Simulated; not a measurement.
**Ne²⁺ in [He] 2s2 2p4: an all-electron calculation**

Wanted: eigenvalues, radial structure and energy terms of the neon ion Ne2+.

Method: scalar-relativistic Kohn-Sham, PBE, spin-unpolarised, spherical densities, point nucleus. Code: a radial shooting solver on a logarithmic mesh, Libxc functionals.

## 1. The system

```
element       : neon (Z = 10)
charge        : +2
electrons     : 8
configuration : [He] 2s2 2p4
```

Outer shells as boxes (Hund's rule):

Ne²⁺
```
[He] core
2s [↑↓]
2p [↑↓][↑ ][↑ ]
```

## 2. The calculation

Settings of this run:

```text
Z 10
configuration [He] 2s2 2p4
relativity scalar-relativistic
functional pbe,pbe
spin unpolarised
nucleus point
c 137.035999084
```

What does the calculation give?

The runs gave:

```
                        quantity                 value
                    total energy    -126.59745 hartree
exchange-correlation share of it                8.79 %
                            −T/E                1.0003
          highest occupied level        2p, -54.823 eV
    most extended occupied level  2s, <r> = 0.829 bohr
 radius at density 0.001 e/bohr³             2.38 bohr
    maxima of the radial density                     2
         ionisation energy, NIST      63.423 (exp.) eV
```

The radial density shows 2 maxima for 2 occupied principal shells. Minus the highest eigenvalue, 54.823 eV, is 86 % of the tabulated ionisation energy (63.423 eV); the potential of a semilocal functional falls off too fast, so its top eigenvalue is too shallow. Spin polarisation and multiplet splitting are left out.

**Sources of the measured values.**

NIST reports: ionisation energy of Ne²⁺ 63.4233 eV.

Cost: the run behind this took 0.06 s on one thread (processor not recorded).
